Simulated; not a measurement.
What does this script print? It uses the Python package of the program (0.2.0).

Contents of `sni3.yaml`:
```yaml
crystal:
  lattice:
    - [6.015188, 0.0, 0.0]
    - [0.0, 6.015188, 0.0]
    - [0.0, 0.0, 6.015188]
  atoms:
    - { symbol: Sn, position: [0.0, 0.0, 0.0] }
    - { symbol: I, position: [0.5, 0.0, 0.0] }
    - { symbol: I, position: [0.0, 0.0, 0.5] }
    - { symbol: I, position: [0.0, 0.5, 0.0] }
kpoints:
  mp_grid: { grid: [3, 3, 3] }
hamiltonian:
  xc: r2scan
scf:
  occupations: { method: gaussian, width: 0.15 }
output:
  stress: true
  eigenvalues: true
elastic:
  mode: relaxed_ion
```

`convert_sni3.py`
```python
# -*- coding: utf-8 -*-
"""Turn an input file for SnI3 into a chain of calls."""

import dft as az

base = az.Calculation.from_yaml("sni3.yaml")
print(base.to_python())
```

```console
$ python convert_sni3.py
(
    az.Lattice.of(((6.015188, 0.0, 0.0), (0.0, 6.015188, 0.0), (0.0, 0.0, 6.015188)))
    .atom("Sn", (0.0, 0.0, 0.0))
    .atom("I", (0.5, 0.0, 0.0))
    .atom("I", (0.0, 0.0, 0.5))
    .atom("I", (0.0, 0.5, 0.0))
    .calculation()
    .kpoints(3, 3, 3)
    .functional("r2scan")
    .occupations(method="gaussian", width=0.15)
    .elastic(mode="relaxed_ion")
    .stress()
    .band_table(publish=True)
)
```

The input is only written out: it wasn't run, and its settings aren't tested. The structure comes from a database and needn't be a stable phase.

Cost: the run behind this (4 atoms in its input) took 0.3 s on one thread of Arm Neoverse V2. The host was shared with other jobs. The program was a development build.
